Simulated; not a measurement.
**BeGaH (singlet): B3LYP, wB97M-V over a scan of the distance Ga1–Be2, cc-pVDZ**

Aim: run BeGaH (singlet) with these functionals over a scan of the distance Ga1–Be2, and hold them against the top wave-function level at the same points.

Computed with an electronic-structure code, Gaussian basis. Level: cc-pVDZ, all electrons in the functionals.

Plan: B3LYP, wB97M-V, at 1.994 Å; 2.216 Å; 2.524 Å; 2.769 Å; 3.147 Å; 3.459 Å; 3.947 Å; 4.594 Å; 5.658 Å; 6.871 Å; 8.542 Å.

31 further runs of the same task are left out: 10 for a known fault of the program, 16 that didn't finish, 5 set aside as unsound or not needed.

### Step 1. What is computed

The geometry derives from a PBE0/def2-TZVP stationary point (not a proven minimum). One bond is set to the value named and the two fragments are kept rigid. No spin-orbit coupling is included. The filled d shell of Ga may be among the frozen orbitals whatever the setting's name suggests; the logs give the count.

3 atoms, charge 0, spin multiplicity 1.

Atoms are counted from 1 here; the program's logs count them from 0.

Bond lengths: Be2–H3 1.359 Å.

No dispersion term is added; wB97M-V holds VV10 nonlocal correlation. B3LYP takes the VWN-RPA correlation.

The geometry shown and the zero of energy belong to the point 2.524 Å. The yardstick, FCI, and other wave-function levels (R restricted, U unrestricted, valence and pair active spaces) come from earlier runs.

### Step 2. B3LYP, 1.994 Å

Contents of in.yaml:

```yaml
crystal:
  periodic: [false, false, false]
  atoms:
    - {symbol: Ga, position_ang: [0.000000, 0.000000, -1.782457]}
    - {symbol: Be, position_ang: [0.000000, 0.000000, 0.211543]}
    - {symbol: H, position_ang: [0.000000, 0.000000, 1.570913]}
basis:
  gaussian: {orbitals: cc-pVDZ}
magnetization: {spin_polarized: true, initial_magnetization: 0}
hamiltonian: {xc: {name: B3LYP}}
```

Started as:

```bash
$ dft run in.yaml --threads 1 --pin off --events-out ev --progress --plain --max-ram 2393MiB
```

The log of the run:

```text
Functional definition: B3LYP
  name "B3LYP"
  cite "Stephens, Devlin, Chabalowski & Frisch, J. Phys. Chem. 98, 11623 (1994) doi:10.1021/j100096a001"
  cite "Becke, Phys. Rev. A 38, 3098 (1988) doi:10.1103/PhysRevA.38.3098"
  cite "Lee, Yang & Parr, Phys. Rev. B 37, 785 (1988) doi:10.1103/PhysRevB.37.785"
  cite "Vosko, Wilk & Nusair, Can. J. Phys. 58, 1200 (1980) doi:10.1139/p80-159"
  parameter a0 = 0.2
  parameter ax = 0.72
  parameter ac = 0.81
  exchange = (1 - a0 - ax)*slater_x + ax*b88_x + a0*exact_x
  correlation = (1 - ac)*vwn_rpa_c + ac*lyp_c
496 factors; integrals over basis functions are off by at most 1.3e-3 eV
mean field evaluation 1: about -52792.9885 eV, gradient 6.6e0 eV
mean field evaluation 2: about -52793.3288 eV, gradient 2.3e0 eV
mean field evaluation 4: about -52793.3760 eV, gradient 3.6e-1 eV
mean field evaluation 8: about -52793.4311 eV, gradient 1.7e-2 eV
mean field evaluation 16: about -52793.4916 eV, gradient 4.6e-1 eV
mean field evaluation 32: about -52793.6077 eV, gradient 1.6e-5 eV
mean field evaluation 64: about -52793.2129 eV, gradient 2.3e0 eV
mean field -52793.60771477 eV, -1940.1292987252 hartree, gradient 1.6e-5 eV, S^2 0.704263; 9 other end points of the search recorded, 0 dependent functions left out
reference -52793.60791549 eV, -1940.1293061016 hartree; 18, 18 occupied and 28, 28 virtual orbitals, 496 factors
Total energy: -52793.60791549 eV, -1940.1293061016 hartree
```

Wall time 6 s (1 thread of Arm Neoverse V1, shared host).

From the report: ⟨S²⟩ of the determinant 0.704 (pure singlet: 0.00). The determinant is far from a pure spin state, so its energy mixes those of several spin states (harmless only where they are near-degenerate, as at dissociation).

### Step 3. B3LYP, 2.216 Å

Contents of in.yaml:

```yaml
crystal:
  periodic: [false, false, false]
  atoms:
    - {symbol: Ga, position_ang: [0.000000, 0.000000, 1.930457]}
    - {symbol: Be, position_ang: [0.000000, 0.000000, -0.285543]}
    - {symbol: H, position_ang: [0.000000, 0.000000, -1.644913]}
basis:
  gaussian: {orbitals: cc-pVDZ}
magnetization: {spin_polarized: true, initial_magnetization: 0}
hamiltonian: {xc: {name: B3LYP}}
```

The command is unchanged.

The log of the run, cut to the lines that bear on the results:

```text
Functional definition: B3LYP
  name "B3LYP"
  cite "Stephens, Devlin, Chabalowski & Frisch, J. Phys. Chem. 98, 11623 (1994) doi:10.1021/j100096a001"
  cite "Becke, Phys. Rev. A 38, 3098 (1988) doi:10.1103/PhysRevA.38.3098"
  cite "Lee, Yang & Parr, Phys. Rev. B 37, 785 (1988) doi:10.1103/PhysRevB.37.785"
  cite "Vosko, Wilk & Nusair, Can. J. Phys. 58, 1200 (1980) doi:10.1139/p80-159"
[...]
498 factors; integrals over basis functions are off by at most 9.5e-4 eV
[...]
mean field -52794.23339692 eV, -1940.1522921203 hartree, gradient 2.5e-5 eV, S^2 0.327600; 6 other end points of the search recorded, 0 dependent functions left out
reference -52794.23359986 eV, -1940.1522995781 hartree; 18, 18 occupied and 28, 28 virtual orbitals, 498 factors
Total energy: -52794.23359986 eV, -1940.1522995781 hartree
```

It took 4.2 s on 1 thread of Arm Neoverse V1, shared host.

From the report: ⟨S²⟩ of the determinant 0.328 (pure singlet: 0.00).

### Step 4. B3LYP, 2.524 Å

Contents of in.yaml:

```yaml
crystal:
  periodic: [false, false, false]
  atoms:
    - {symbol: Ga, position_ang: [0.000000, 0.000000, 2.135516]}
    - {symbol: Be, position_ang: [0.000000, 0.000000, -0.388073]}
    - {symbol: H, position_ang: [0.000000, 0.000000, -1.747443]}
basis:
  gaussian: {orbitals: cc-pVDZ}
magnetization: {spin_polarized: true, initial_magnetization: 0}
hamiltonian: {xc: {name: B3LYP}}
```

The command is unchanged.

The log of the run, cut to the lines that bear on the results:

```text
Functional definition: B3LYP
  name "B3LYP"
  cite "Stephens, Devlin, Chabalowski & Frisch, J. Phys. Chem. 98, 11623 (1994) doi:10.1021/j100096a001"
  cite "Becke, Phys. Rev. A 38, 3098 (1988) doi:10.1103/PhysRevA.38.3098"
  cite "Lee, Yang & Parr, Phys. Rev. B 37, 785 (1988) doi:10.1103/PhysRevB.37.785"
  cite "Vosko, Wilk & Nusair, Can. J. Phys. 58, 1200 (1980) doi:10.1139/p80-159"
[...]
498 factors; integrals over basis functions are off by at most 6.7e-4 eV
[...]
mean field -52794.49377906 eV, -1940.1618609873 hartree, gradient 2.1e-6 eV, S^2 0.000000; 1 other end points of the search recorded, 0 dependent functions left out
reference -52794.49398653 eV, -1940.1618686118 hartree; 18, 18 occupied and 28, 28 virtual orbitals, 498 factors
Total energy: -52794.49398653 eV, -1940.1618686118 hartree
```

It took 2.7 s on 1 thread of Arm Neoverse V1, shared host.

From the report: ⟨S²⟩ of the determinant 0.000 (pure singlet: 0.00).

### Step 5. B3LYP, 2.769 Å

Contents of in.yaml:

```yaml
crystal:
  periodic: [false, false, false]
  atoms:
    - {symbol: Ga, position_ang: [0.000000, 0.000000, 2.299123]}
    - {symbol: Be, position_ang: [0.000000, 0.000000, -0.469877]}
    - {symbol: H, position_ang: [0.000000, 0.000000, -1.829247]}
basis:
  gaussian: {orbitals: cc-pVDZ}
magnetization: {spin_polarized: true, initial_magnetization: 0}
hamiltonian: {xc: {name: B3LYP}}
```

The command is unchanged.

The log of the run, cut to the lines that bear on the results:

```text
Functional definition: B3LYP
  name "B3LYP"
  cite "Stephens, Devlin, Chabalowski & Frisch, J. Phys. Chem. 98, 11623 (1994) doi:10.1021/j100096a001"
  cite "Becke, Phys. Rev. A 38, 3098 (1988) doi:10.1103/PhysRevA.38.3098"
  cite "Lee, Yang & Parr, Phys. Rev. B 37, 785 (1988) doi:10.1103/PhysRevB.37.785"
  cite "Vosko, Wilk & Nusair, Can. J. Phys. 58, 1200 (1980) doi:10.1139/p80-159"
[...]
498 factors; integrals over basis functions are off by at most 7.2e-4 eV
[...]
mean field -52794.40827591 eV, -1940.1587188046 hartree, gradient 1.8e-6 eV, S^2 0.000000; 1 other end points of the search recorded, 0 dependent functions left out
reference -52794.40848619 eV, -1940.1587265321 hartree; 18, 18 occupied and 28, 28 virtual orbitals, 498 factors
Total energy: -52794.40848619 eV, -1940.1587265321 hartree
```

Wall time 2.1 s (1 thread of Arm Neoverse V1, shared host).

From the report: ⟨S²⟩ of the determinant 0.000 (pure singlet: 0.00).

From 2.524 Å: +8.2 kJ/mol.

### Step 6. B3LYP, 3.147 Å

Contents of in.yaml:

```yaml
crystal:
  periodic: [false, false, false]
  atoms:
    - {symbol: Ga, position_ang: [0.000000, 0.000000, 2.551123]}
    - {symbol: Be, position_ang: [0.000000, 0.000000, -0.595877]}
    - {symbol: H, position_ang: [0.000000, 0.000000, -1.955247]}
basis:
  gaussian: {orbitals: cc-pVDZ}
magnetization: {spin_polarized: true, initial_magnetization: 0}
hamiltonian: {xc: {name: B3LYP}}
```

The command is unchanged.

The log of the run, cut to the lines that bear on the results:

```text
Functional definition: B3LYP
  name "B3LYP"
  cite "Stephens, Devlin, Chabalowski & Frisch, J. Phys. Chem. 98, 11623 (1994) doi:10.1021/j100096a001"
  cite "Becke, Phys. Rev. A 38, 3098 (1988) doi:10.1103/PhysRevA.38.3098"
  cite "Lee, Yang & Parr, Phys. Rev. B 37, 785 (1988) doi:10.1103/PhysRevB.37.785"
  cite "Vosko, Wilk & Nusair, Can. J. Phys. 58, 1200 (1980) doi:10.1139/p80-159"
[...]
498 factors; integrals over basis functions are off by at most 8.5e-4 eV
[...]
mean field -52794.06059859 eV, -1940.1459418985 hartree, gradient 1.8e-6 eV, S^2 0.000000; 1 other end points of the search recorded, 0 dependent functions left out
reference -52794.06081266 eV, -1940.1459497657 hartree; 18, 18 occupied and 28, 28 virtual orbitals, 498 factors
Total energy: -52794.06081266 eV, -1940.1459497657 hartree
```

It took 2 s on 1 thread of Arm Neoverse V1, shared host.

From the report: ⟨S²⟩ of the determinant 0.000 (pure singlet: 0.00).

From 2.524 Å: +41.8 kJ/mol.

### Step 7. B3LYP, 3.459 Å

Contents of in.yaml:

```yaml
crystal:
  periodic: [false, false, false]
  atoms:
    - {symbol: Ga, position_ang: [0.000000, 0.000000, 2.759123]}
    - {symbol: Be, position_ang: [0.000000, 0.000000, -0.699877]}
    - {symbol: H, position_ang: [0.000000, 0.000000, -2.059247]}
basis:
  gaussian: {orbitals: cc-pVDZ}
magnetization: {spin_polarized: true, initial_magnetization: 0}
hamiltonian: {xc: {name: B3LYP}}
```

Same command.

The log of the run, cut to the lines that bear on the results:

```text
Functional definition: B3LYP
  name "B3LYP"
  cite "Stephens, Devlin, Chabalowski & Frisch, J. Phys. Chem. 98, 11623 (1994) doi:10.1021/j100096a001"
  cite "Becke, Phys. Rev. A 38, 3098 (1988) doi:10.1103/PhysRevA.38.3098"
  cite "Lee, Yang & Parr, Phys. Rev. B 37, 785 (1988) doi:10.1103/PhysRevB.37.785"
  cite "Vosko, Wilk & Nusair, Can. J. Phys. 58, 1200 (1980) doi:10.1139/p80-159"
[...]
498 factors; integrals over basis functions are off by at most 8.4e-4 eV
[...]
mean field -52793.70939541 eV, -1940.1330354199 hartree, gradient 7.2e-6 eV, S^2 0.000000; 2 other end points of the search recorded, 0 dependent functions left out
reference -52793.70961223 eV, -1940.1330433879 hartree; 18, 18 occupied and 28, 28 virtual orbitals, 498 factors
Total energy: -52793.70961223 eV, -1940.1330433879 hartree
```

It took 2.4 s on 1 thread of Arm Neoverse V1, shared host.

From the report: ⟨S²⟩ of the determinant 0.000 (pure singlet: 0.00).

From 2.524 Å: +75.7 kJ/mol.

### Step 8. B3LYP, 3.947 Å

Contents of in.yaml:

```yaml
crystal:
  periodic: [false, false, false]
  atoms:
    - {symbol: Ga, position_ang: [0.000000, 0.000000, 3.084457]}
    - {symbol: Be, position_ang: [0.000000, 0.000000, -0.862543]}
    - {symbol: H, position_ang: [0.000000, 0.000000, -2.221913]}
basis:
  gaussian: {orbitals: cc-pVDZ}
magnetization: {spin_polarized: true, initial_magnetization: 0}
hamiltonian: {xc: {name: B3LYP}}
```

The command is unchanged.

The log of the run, cut to the lines that bear on the results:

```text
Functional definition: B3LYP
  name "B3LYP"
  cite "Stephens, Devlin, Chabalowski & Frisch, J. Phys. Chem. 98, 11623 (1994) doi:10.1021/j100096a001"
  cite "Becke, Phys. Rev. A 38, 3098 (1988) doi:10.1103/PhysRevA.38.3098"
  cite "Lee, Yang & Parr, Phys. Rev. B 37, 785 (1988) doi:10.1103/PhysRevB.37.785"
  cite "Vosko, Wilk & Nusair, Can. J. Phys. 58, 1200 (1980) doi:10.1139/p80-159"
[...]
498 factors; integrals over basis functions are off by at most 8.8e-4 eV
[...]
mean field -52793.18198438 eV, -1940.1136534218 hartree, gradient 1.2e-5 eV, S^2 0.121813; 10 other end points of the search recorded, 0 dependent functions left out
reference -52793.18220555 eV, -1940.1136615500 hartree; 18, 18 occupied and 28, 28 virtual orbitals, 498 factors
Total energy: -52793.18220555 eV, -1940.1136615500 hartree
```

Wall time 6.5 s (1 thread of Arm Neoverse V1, shared host).

From the report: ⟨S²⟩ of the determinant 0.122 (pure singlet: 0.00).

From 2.524 Å: +126.6 kJ/mol.

### Step 9. B3LYP, 4.594 Å

Contents of in.yaml:

```yaml
crystal:
  periodic: [false, false, false]
  atoms:
    - {symbol: Ga, position_ang: [0.000000, 0.000000, 3.515790]}
    - {symbol: Be, position_ang: [0.000000, 0.000000, -1.078210]}
    - {symbol: H, position_ang: [0.000000, 0.000000, -2.437580]}
basis:
  gaussian: {orbitals: cc-pVDZ}
magnetization: {spin_polarized: true, initial_magnetization: 0}
hamiltonian: {xc: {name: B3LYP}}
```

The command is unchanged.

The log of the run, cut to the lines that bear on the results:

```text
Functional definition: B3LYP
  name "B3LYP"
  cite "Stephens, Devlin, Chabalowski & Frisch, J. Phys. Chem. 98, 11623 (1994) doi:10.1021/j100096a001"
  cite "Becke, Phys. Rev. A 38, 3098 (1988) doi:10.1103/PhysRevA.38.3098"
  cite "Lee, Yang & Parr, Phys. Rev. B 37, 785 (1988) doi:10.1103/PhysRevB.37.785"
  cite "Vosko, Wilk & Nusair, Can. J. Phys. 58, 1200 (1980) doi:10.1139/p80-159"
[...]
498 factors; integrals over basis functions are off by at most 9.1e-4 eV
[...]
mean field -52792.81505030 eV, -1940.1001688431 hartree, gradient 6.0e-6 eV, S^2 0.679851; 9 other end points of the search recorded, 0 dependent functions left out
reference -52792.81528248 eV, -1940.1001773755 hartree; 18, 18 occupied and 28, 28 virtual orbitals, 498 factors
Total energy: -52792.81528248 eV, -1940.1001773755 hartree
```

Run time: 8 s. Hardware: 1 thread of Arm Neoverse V1, shared host.

From the report: ⟨S²⟩ of the determinant 0.680 (pure singlet: 0.00). The determinant is far from a pure spin state, so its energy mixes those of several spin states (harmless only where they are near-degenerate, as at dissociation).

From 2.524 Å: +162.0 kJ/mol.

### Step 10. B3LYP, 5.658 Å

Contents of in.yaml:

```yaml
crystal:
  periodic: [false, false, false]
  atoms:
    - {symbol: Ga, position_ang: [0.000000, 0.000000, 4.225123]}
    - {symbol: Be, position_ang: [0.000000, 0.000000, -1.432877]}
    - {symbol: H, position_ang: [0.000000, 0.000000, -2.792247]}
basis:
  gaussian: {orbitals: cc-pVDZ}
magnetization: {spin_polarized: true, initial_magnetization: 0}
hamiltonian: {xc: {name: B3LYP}}
```

Launched as before.

The log of the run, cut to the lines that bear on the results:

```text
Functional definition: B3LYP
  name "B3LYP"
  cite "Stephens, Devlin, Chabalowski & Frisch, J. Phys. Chem. 98, 11623 (1994) doi:10.1021/j100096a001"
  cite "Becke, Phys. Rev. A 38, 3098 (1988) doi:10.1103/PhysRevA.38.3098"
  cite "Lee, Yang & Parr, Phys. Rev. B 37, 785 (1988) doi:10.1103/PhysRevB.37.785"
  cite "Vosko, Wilk & Nusair, Can. J. Phys. 58, 1200 (1980) doi:10.1139/p80-159"
[...]
498 factors; integrals over basis functions are off by at most 9.2e-4 eV
[...]
mean field -52792.64448953 eV, -1940.0939008506 hartree, gradient 2.3e-6 eV, S^2 0.943722; 5 other end points of the search recorded, 0 dependent functions left out
reference -52792.64474031 eV, -1940.0939100664 hartree; 18, 18 occupied and 28, 28 virtual orbitals, 498 factors
Total energy: -52792.64474031 eV, -1940.0939100664 hartree
```

It took 6.5 s on 1 thread of Arm Neoverse V1, shared host.

From the report: ⟨S²⟩ of the determinant 0.944 (pure singlet: 0.00). The determinant is far from a pure spin state, so its energy mixes those of several spin states (harmless only where they are near-degenerate, as at dissociation).

From 2.524 Å: +178.4 kJ/mol.

### Step 11. B3LYP, 6.871 Å

Contents of in.yaml:

```yaml
crystal:
  periodic: [false, false, false]
  atoms:
    - {symbol: Ga, position_ang: [0.000000, 0.000000, 5.033790]}
    - {symbol: Be, position_ang: [0.000000, 0.000000, -1.837210]}
    - {symbol: H, position_ang: [0.000000, 0.000000, -3.196580]}
basis:
  gaussian: {orbitals: cc-pVDZ}
magnetization: {spin_polarized: true, initial_magnetization: 0}
hamiltonian: {xc: {name: B3LYP}}
```

Launched as before.

The log of the run, cut to the lines that bear on the results:

```text
Functional definition: B3LYP
  name "B3LYP"
  cite "Stephens, Devlin, Chabalowski & Frisch, J. Phys. Chem. 98, 11623 (1994) doi:10.1021/j100096a001"
  cite "Becke, Phys. Rev. A 38, 3098 (1988) doi:10.1103/PhysRevA.38.3098"
  cite "Lee, Yang & Parr, Phys. Rev. B 37, 785 (1988) doi:10.1103/PhysRevB.37.785"
  cite "Vosko, Wilk & Nusair, Can. J. Phys. 58, 1200 (1980) doi:10.1139/p80-159"
[...]
498 factors; integrals over basis functions are off by at most 9.2e-4 eV
[...]
mean field -52792.61407757 eV, -1940.0927832315 hartree, gradient 9.7e-6 eV, S^2 1.003204; 14 other end points of the search recorded, 0 dependent functions left out
reference -52792.61434613 eV, -1940.0927931012 hartree; 18, 18 occupied and 28, 28 virtual orbitals, 498 factors
Total energy: -52792.61434613 eV, -1940.0927931012 hartree
```

Wall time 21 s (1 thread of Arm Neoverse V1, shared host).

From the report: ⟨S²⟩ of the determinant 1.003 (pure singlet: 0.00). The determinant is far from a pure spin state, so its energy mixes those of several spin states (harmless only where they are near-degenerate, as at dissociation).

From 2.524 Å: +181.4 kJ/mol.

### Step 12. B3LYP, 8.542 Å

Contents of in.yaml:

```yaml
crystal:
  periodic: [false, false, false]
  atoms:
    - {symbol: Ga, position_ang: [0.000000, 0.000000, 6.147790]}
    - {symbol: Be, position_ang: [0.000000, 0.000000, -2.394210]}
    - {symbol: H, position_ang: [0.000000, 0.000000, -3.753580]}
basis:
  gaussian: {orbitals: cc-pVDZ}
magnetization: {spin_polarized: true, initial_magnetization: 0}
hamiltonian: {xc: {name: B3LYP}}
```

Same command.

The log of the run, cut to the lines that bear on the results:

```text
Functional definition: B3LYP
  name "B3LYP"
  cite "Stephens, Devlin, Chabalowski & Frisch, J. Phys. Chem. 98, 11623 (1994) doi:10.1021/j100096a001"
  cite "Becke, Phys. Rev. A 38, 3098 (1988) doi:10.1103/PhysRevA.38.3098"
  cite "Lee, Yang & Parr, Phys. Rev. B 37, 785 (1988) doi:10.1103/PhysRevB.37.785"
  cite "Vosko, Wilk & Nusair, Can. J. Phys. 58, 1200 (1980) doi:10.1139/p80-159"
[...]
498 factors; integrals over basis functions are off by at most 9.2e-4 eV
[...]
mean field -52792.61211306 eV, -1940.0927110371 hartree, gradient 4.9e-6 eV, S^2 1.003205; 10 other end points of the search recorded, 0 dependent functions left out
reference -52792.61240110 eV, -1940.0927216224 hartree; 18, 18 occupied and 28, 28 virtual orbitals, 498 factors
Total energy: -52792.61240110 eV, -1940.0927216224 hartree
```

It took 13 s on 1 thread of Arm Neoverse V1, shared host.

From the report: ⟨S²⟩ of the determinant 1.003 (pure singlet: 0.00). The determinant is far from a pure spin state, so its energy mixes those of several spin states (harmless only where they are near-degenerate, as at dissociation).

From 2.524 Å: +181.5 kJ/mol.

### Step 13. wB97M-V, 1.994 Å

Contents of in.yaml:

```yaml
crystal:
  periodic: [false, false, false]
  atoms:
    - {symbol: Ga, position_ang: [0.000000, 0.000000, -1.782457]}
    - {symbol: Be, position_ang: [0.000000, 0.000000, 0.211543]}
    - {symbol: H, position_ang: [0.000000, 0.000000, 1.570913]}
basis:
  gaussian: {orbitals: cc-pVDZ}
magnetization: {spin_polarized: true, initial_magnetization: 0}
hamiltonian: {xc: {name: wB97M-V}}
output: {orbitals: {seedname: orbitals}}
```

Same command.

The log of the run, cut to the lines that bear on the results:

```text
Functional definition: wB97M-V
  name "wB97M-V"
  cite "Mardirossian & Head-Gordon, J. Chem. Phys. 144, 214110 (2016) doi:10.1063/1.4952647"
  cite "Becke, J. Chem. Phys. 107, 8554 (1997) doi:10.1063/1.475007"
  cite "Vydrov & Van Voorhis, J. Chem. Phys. 133, 244103 (2010) doi:10.1063/1.3521275"
  # Of w^i u^j: cxij and so on, Table III.
[...]
  gx(w, u) = 1 - cx + cx01*u + cx10*w
  gss(w, u) = css00 + css04*u^4 + css10*w + css20*w^2 + css43*w^4*u^3
  gos(w, u) = cos00 + cos10*w + (cos20 + cos21*u)*w^2 + (cos60 + cos61*u)*w^6
[...]
      + integral(e_c_pw_mod_opposite_spin*gos(b97_w_opposite, b97_u_opposite)) + vv10(b, c)
496 factors; integrals over basis functions are off by at most 1.3e-3 eV
159 factors; integrals over basis functions are off by at most 2.6e-5 eV
[...]
mean field -52788.74604000 eV, -1939.9506354727 hartree, gradient 2.2e-5 eV, S^2 0.467961; 6 other end points of the search recorded, 0 dependent functions left out
reference -52788.74607811 eV, -1939.9506368734 hartree; 18, 18 occupied and 28, 28 virtual orbitals, 496 factors
Total energy: -52788.74607811 eV, -1939.9506368734 hartree
```

Run time: 20 s. Hardware: 1 thread of Arm Neoverse V1, shared host.

From the report: ⟨S²⟩ of the determinant 0.468 (pure singlet: 0.00).

### Step 14. wB97M-V, 2.216 Å

Contents of in.yaml:

```yaml
crystal:
  periodic: [false, false, false]
  atoms:
    - {symbol: Ga, position_ang: [0.000000, 0.000000, 1.930457]}
    - {symbol: Be, position_ang: [0.000000, 0.000000, -0.285543]}
    - {symbol: H, position_ang: [0.000000, 0.000000, -1.644913]}
basis:
  gaussian: {orbitals: cc-pVDZ}
magnetization: {spin_polarized: true, initial_magnetization: 0}
hamiltonian: {xc: {name: wB97M-V}}
output: {orbitals: {seedname: orbitals}}
```

Launched as before.

The log of the run, cut to the lines that bear on the results:

```text
Functional definition: wB97M-V
  name "wB97M-V"
  cite "Mardirossian & Head-Gordon, J. Chem. Phys. 144, 214110 (2016) doi:10.1063/1.4952647"
  cite "Becke, J. Chem. Phys. 107, 8554 (1997) doi:10.1063/1.475007"
  cite "Vydrov & Van Voorhis, J. Chem. Phys. 133, 244103 (2010) doi:10.1063/1.3521275"
  # Of w^i u^j: cxij and so on, Table III.
[...]
  gx(w, u) = 1 - cx + cx01*u + cx10*w
  gss(w, u) = css00 + css04*u^4 + css10*w + css20*w^2 + css43*w^4*u^3
  gos(w, u) = cos00 + cos10*w + (cos20 + cos21*u)*w^2 + (cos60 + cos61*u)*w^6
[...]
      + integral(e_c_pw_mod_opposite_spin*gos(b97_w_opposite, b97_u_opposite)) + vv10(b, c)
498 factors; integrals over basis functions are off by at most 9.5e-4 eV
158 factors; integrals over basis functions are off by at most 2.4e-5 eV
[...]
mean field -52789.42916249 eV, -1939.9757397613 hartree, gradient 5.5e-6 eV, S^2 0.000000; 2 other end points of the search recorded, 0 dependent functions left out
reference -52789.42920242 eV, -1939.9757412287 hartree; 18, 18 occupied and 28, 28 virtual orbitals, 498 factors
Total energy: -52789.42920242 eV, -1939.9757412287 hartree
```

It took 13 s on 1 thread of Arm Neoverse V1, shared host.

From the report: ⟨S²⟩ of the determinant 0.000 (pure singlet: 0.00).

[end of part 1 of 2]
